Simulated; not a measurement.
# HfB2: stress in a strained cell

HfB2 is deformed so: zz strain of -1 %. What stress and forces result, by LAPW, PAW and all-electron datasets made for the crystal?

Method: DFT PBEsol, scalar-relativistic.

## Step 1: The system as given

The structure is hexagonal, space group P6/mmm (No. 191). Conventional cell: a = 3.140 Å, b = 3.140 Å, c = 3.480 Å, α = 90.00°, β = 90.00°, γ = 120.00°. Around Hf (site symmetry 6/mmm) lie 12 B at 2.51 Å. Around B (site symmetry -6m2) lie 3 B at 1.81 Å and 6 Hf at 2.51 Å.

As a file:

```cif
data_structure
_symmetry_space_group_name_H-M 'P6/mmm'
_symmetry_Int_Tables_number 191
_cell_length_a 3.1400
_cell_length_b 3.1400
_cell_length_c 3.4800
_cell_angle_alpha 90.000
_cell_angle_beta 90.000
_cell_angle_gamma 120.000
_cell_volume 29.71
loop_
_atom_site_label
_atom_site_type_symbol
_atom_site_symmetry_multiplicity
_atom_site_Wyckoff_symbol
_atom_site_fract_x
_atom_site_fract_y
_atom_site_fract_z
_atom_site_occupancy
Hf1 Hf 1 a 0.00000 0.00000 0.00000 1
B1 B 2 d 0.33333 0.66667 0.50000 1
```

The file gives the conventional cell by its symmetry; the runs use the cell typed in the input.

Atoms are numbered in the order of the input: Hf1, B2, B3.

## Step 2: After the deformation

Space group P6/mmm before, P6/mmm after.

## Step 3: Full-potential LAPW

input.yaml reads:

```yaml
crystal:
  lattice:
    - [3.1400001005, 0.0, 0.0]
    - [-1.5700000503, 2.7193198549, 0.0]
    - [0.0, 0.0, 3.4452]
  atoms:
    - { symbol: Hf, position: [0.0, 0.0, 0.0] }
    - { symbol: B, position: [0.3333333333, 0.6666666667, 0.5] }
    - { symbol: B, position: [0.6666666667, 0.3333333333, 0.5] }
kpoints:
  mp_grid: { grid: [13, 13, 11] }
  band_path:
    path:
      - [0.0, 0.0, 0.0]
      - [0.5, 0.0, 0.0]
      - [0.3333333333, 0.3333333333, 0.0]
      - [0.0, 0.0, 0.0]
      - [0.0, 0.0, 0.5]
      - [0.5, 0.0, 0.5]
      - [0.3333333333, 0.3333333333, 0.5]
      - [0.0, 0.0, 0.5]
      - [0.5, 0.0, 0.5]
    npoints: 5
scf:
  occupations: { method: fermi_dirac, width: 0.05 }
hamiltonian:
  xc: pbesol
  pseudopotentials: { kind: all_electron, lapw: { basis_error: 0.0005 } }
output:
  forces: true
  stress: true
  eigenvalues: true
```

Command:

```
> dft run input.yaml --threads 1 --pin off --max-ram 6144MiB --backend cpu --events-out ev --progress --plain --runs-dir out
```

Output, cut to the lines that bear on the results:

```text
LAPW: plane waves up to 9.101 Å⁻¹, error target 5.0e-4 eV per atom; small_component_spin mean_spin; B in spheres of 0.906 Å, 5 of its electrons in bands, Dirac shells []; Hf in spheres of 1.387 Å, 42 of its electrons in bands, Dirac shells []
[...]
Pseudopotentials: kind: all_electron
Pseudopotential: Hf, LAPW, valence charge 42, Koelling and Harmon's equation, gaussian nucleus
Pseudopotential: B, LAPW, valence charge 5, Koelling and Harmon's equation, gaussian nucleus
Functional definition: PBEsol
[...]
Crystal: 3 atoms, lattice volume = 29.417 Å³
Basis set: ecut = 315.55657839586115 eV, 387 PW (Γ), exchange–correlation at level 2
Bands: 32, of which v1, the nominal top of the filled ones, is band 26 counted from 1 (25 counted from 0)
Symmetry: 24 space group operations
Space group: P6/mmm (ITA 191), of the structure as read, at distance tolerance 3.1e-5 Å
k-points: 126 of 1859
[...]
SCF iter   1: F=—  HF=-411477.361828 eV  |F-HF|=—  |Δ(HF+E_count)|=         —  Δρ=7.49e-2  dr2=3.09e0  ethr=5.95e-3  ⟨swp⟩=2.0  Hψ=25060  notcnv=0
[...]
the basis was enlarged: its passes take 278.5 KiB over the memory plan, 1 of 1 planned eigensolver slots
[...]
SCF iter   9: F=-411476.070982 eV  HF=-411476.070982 eV  |F-HF|=3.67e-9  |Δ(HF+E_count)|=   3.32e-8  Δρ=1.04e-5  dr2=2.28e-8  ethr=9.65e-10  ⟨swp⟩=2.0  Hψ=11482  notcnv=0
[...]
NSCF: frozen V_eff on 41 k-points
SCF converged after 9 iterations
Free energy (F): -411476.070982 eV
[...]
E sigma→0 (E₀):  -411476.070174 eV
Entropy (-TS):   -0.001617 eV (-0.539 meV/atom)
Fermi energy:    21.085922 eV
[...]
--- Forces (eV/Å), atoms counted from 1 ---
  atom   1  Hf    -0.00000000     0.00000000     0.00000000
  atom   2  B     -0.00000000    -0.00000000     0.00000000
  atom   3  B      0.00000000     0.00000000    -0.00000000
[...]
--- Stress (GPa, compression-positive) ---
       -2.662452      -0.000000      -0.000000
       -0.000000      -2.662452      -0.000000
       -0.000000      -0.000000      -0.660076
  P = ⅓ Tr σ = -1.9950 GPa (-19.950 kbar)
--- Band table (eV; the first three rows and the last of 126) ---
[...]
```

It took 37 s on 1 thread of Intel Xeon Platinum 8488C (Sapphire Rapids), shared host; peak memory 0.57 GiB.

Result: pressure -1.99 GPa; no gap.

## Step 4: Frozen-core PAW

input.yaml reads:

```yaml
crystal:
  lattice:
    - [3.1400001005, 0.0, 0.0]
    - [-1.5700000503, 2.7193198549, 0.0]
    - [0.0, 0.0, 3.4452]
  atoms:
    - { symbol: Hf, position: [0.0, 0.0, 0.0] }
    - { symbol: B, position: [0.3333333333, 0.6666666667, 0.5] }
    - { symbol: B, position: [0.6666666667, 0.3333333333, 0.5] }
kpoints:
  mp_grid: { grid: [13, 13, 11] }
scf:
  occupations: { method: fermi_dirac, width: 0.05 }
hamiltonian:
  xc: pbesol
  pseudopotentials: { kind: paw }
output:
  forces: true
  stress: true
  eigenvalues: true
  efg: { contact_densities: true }
```

Command:

```
> dft run input.yaml --threads 1 --pin off --max-ram 6144MiB --backend cpu --events-out ev --progress --plain --runs-dir out
```

Output, cut to the lines that bear on the results:

```text
Hf: output.efg is read without spin–orbit coupling, which moves field gradients at and beside such atoms by some per cent and up to a factor of two; PAW files take it under magnetization.noncollinear and magnetization.spin_orbit
[...]
Pseudopotentials: kind: paw
Pseudopotential: Hf, paw, valence charge 26, recommended cutoff 420 eV (normal)
Pseudopotential: B, paw, valence charge 3, recommended cutoff 420 eV (normal)
[... 1 set-up line as earlier in the session ...]
[...]
Crystal: 3 atoms, lattice volume = 29.417 Å³
Basis set: ecut = 420 eV, 563 PW (Γ), exchange–correlation on 48×48×48 points (8 copies of the dense FFT grid, shifted against one another)
Bands: 20, of which v1, the nominal top of the filled ones, is band 16 counted from 1 (15 counted from 0)
[... 2 set-up lines as earlier in the session ...]
k-points: 126 of 1859
[...]
       -2.692949       0.000000      -0.000000
       -0.000000      -2.692949       0.000000
       -0.000000       0.000000      -0.779333
  P = ⅓ Tr σ = -2.0551 GPa (-20.551 kbar)
--- PAW observables at the nuclei: V_zz in 10²¹ V/m², potentials from the cell's mean, atoms counted from 1 ---
  atom   1  Hf V_zz =   +10.405904   η = 0.0000   by run symmetry: allowed
            electrostatic potential = -14184.613321 V   contact ρ = 7519012.517172 e/Å³
  atom   2  B  V_zz =    +0.004640   η = 0.0000   by run symmetry: allowed
            electrostatic potential = -336.197778 V   contact ρ = 481.251787 e/Å³
  atom   3  B  V_zz =    +0.004640   η = 0.0000   by run symmetry: allowed
            electrostatic potential = -336.197778 V   contact ρ = 481.251787 e/Å³
--- Band table (eV; the first three rows and the last of 126) ---
  k-point 0: bands = ["-41.0908", "-9.9709", "-9.4867", "-9.4867", "6.8270", "8.9264", "8.9457", "8.9578", "8.9578", "8.9621", "8.9621", "9.0577", "17.5677", "17.5986", "17.5986", "17.9812", "24.6032", "24.6032", "25.3678", "25.3678"]
[...]
```

It took 5.2 s on 1 thread of Intel Xeon Platinum 8488C (Sapphire Rapids), shared host; peak memory 0.47 GiB.

This run gives: pressure -2.06 GPa; no gap; Vzz Hf1 10.41 (η = 0.00), B2 0.00 (η = 0.00) (10²¹ V/m²).

## Step 5: Datasets made for this crystal

input.yaml: that of step 4 with these lines changed.

```diff
@@ -15,3 +15,3 @@
   xc: pbesol
-  pseudopotentials: { kind: paw }
+  pseudopotentials: { kind: all_electron, datasets: crystal }
 output:
```

Command:

```
> dft run input.yaml --threads 1 --pin off --max-ram 6144MiB --backend cpu --events-out ev --progress --plain --runs-dir out
```

Output, cut to the lines that bear on the results:

```text
[...]
Hf: output.efg is read without spin–orbit coupling, which moves field gradients at and beside such atoms by some per cent and up to a factor of two; PAW files take it under magnetization.noncollinear and magnetization.spin_orbit
[...]
[... 1 set-up line as earlier in the session ...]
Pseudopotential: Hf, paw, valence charge 26, recommended cutoff 400 eV (normal), Koelling and Harmon's equation, gaussian nucleus
Pseudopotential: B, paw, valence charge 3, recommended cutoff 400 eV (normal), Koelling and Harmon's equation, gaussian nucleus
[... 1 set-up line as earlier in the session ...]
[...]
Crystal: 3 atoms, lattice volume = 29.417 Å³
Basis set: ecut = 400 eV, 563 PW (Γ), exchange–correlation on 48×48×48 points (8 copies of the dense FFT grid, shifted against one another)
Bands: 20, of which v1, the nominal top of the filled ones, is band 16 counted from 1 (15 counted from 0)
[... 1 set-up line as earlier in the session ...]
[...]
--- Stress (GPa, compression-positive) ---
       -2.663794      -0.000000      -0.000000
        0.000000      -2.663794      -0.000000
       -0.000000      -0.000000      -0.659682
  P = ⅓ Tr σ = -1.9958 GPa (-19.958 kbar)
--- PAW observables at the nuclei: V_zz in 10²¹ V/m², potentials from the cell's mean, atoms counted from 1 ---
  atom   1  Hf V_zz =   +10.920691   η = 0.0000   by run symmetry: allowed
            electrostatic potential = -14181.944527 V   contact ρ = 7515499.572025 e/Å³
  atom   2  B  V_zz =    +0.031531   η = 0.0000   by run symmetry: allowed
            electrostatic potential = -335.470381 V   contact ρ = 481.275032 e/Å³
  atom   3  B  V_zz =    +0.031531   η = 0.0000   by run symmetry: allowed
            electrostatic potential = -335.470381 V   contact ρ = 481.275032 e/Å³
--- Band table (eV; the first three rows and the last of 126) ---
  k-point 0: bands = ["-40.6955", "-9.5710", "-9.0911", "-9.0911", "7.2237", "9.3241", "9.3388", "9.3550", "9.3550", "9.3580", "9.3580", "9.4507", "17.9640", "17.9918", "17.9918", "18.3781", "25.0021", "25.0021"]
[...]
```

Wall time 31 s (1 thread of Intel Xeon Platinum 8488C (Sapphire Rapids), shared host); peak memory 0.72 GiB.

Result: pressure -2.00 GPa; no gap; Vzz Hf1 10.92 (η = 0.00), B2 0.03 (η = 0.00) (10²¹ V/m²).

## Step 6: Side by side

Stress (GPa, compression positive):

| method | xx | yy | zz | yz | xz | xy |
| --- | --- | --- | --- | --- | --- | --- |
| LAPW | -2.66 | -2.66 | -0.66 | 0.00 | 0.00 | 0.00 |
| PAW | -2.69 | -2.69 | -0.78 | 0.00 | 0.00 | 0.00 |
| crystal datasets | -2.66 | -2.66 | -0.66 | 0.00 | 0.00 | 0.00 |

| method | pressure (GPa) | Vzz Hf1 (10²¹ V/m²) | Vzz B2 (10²¹ V/m²) | SCF cycles, all passes |
| --- | --- | --- | --- | --- |
| LAPW | -1.99 | – | – | 9 |
| PAW | -2.06 | 10.41 | 0.00 | 6 |
| crystal datasets | -2.00 | 10.92 | 0.03 | 12 |

## Step 7: Results

| quantity | value |
| --- | --- |
| pressure | LAPW -1.99, PAW -2.06, crystal datasets -2.00 GPa |
| largest shear or deviatoric stress (LAPW) | 1.33 GPa |

**Reading.** The largest part of the stress beyond the pressure is 1.33 GPa in size, in the zz component; the atoms are carried along and not relaxed. No run of the undeformed cell stands beside it, so the pressure holds what the given cell had before the change. PAW: stress within 0.12 GPa of LAPW. Crystal datasets: stress within 0.01 GPa of LAPW. Spin-orbit coupling is left out, though the cell holds Hf; in elements this heavy it can shift bands and gaps by tenths of an eV.
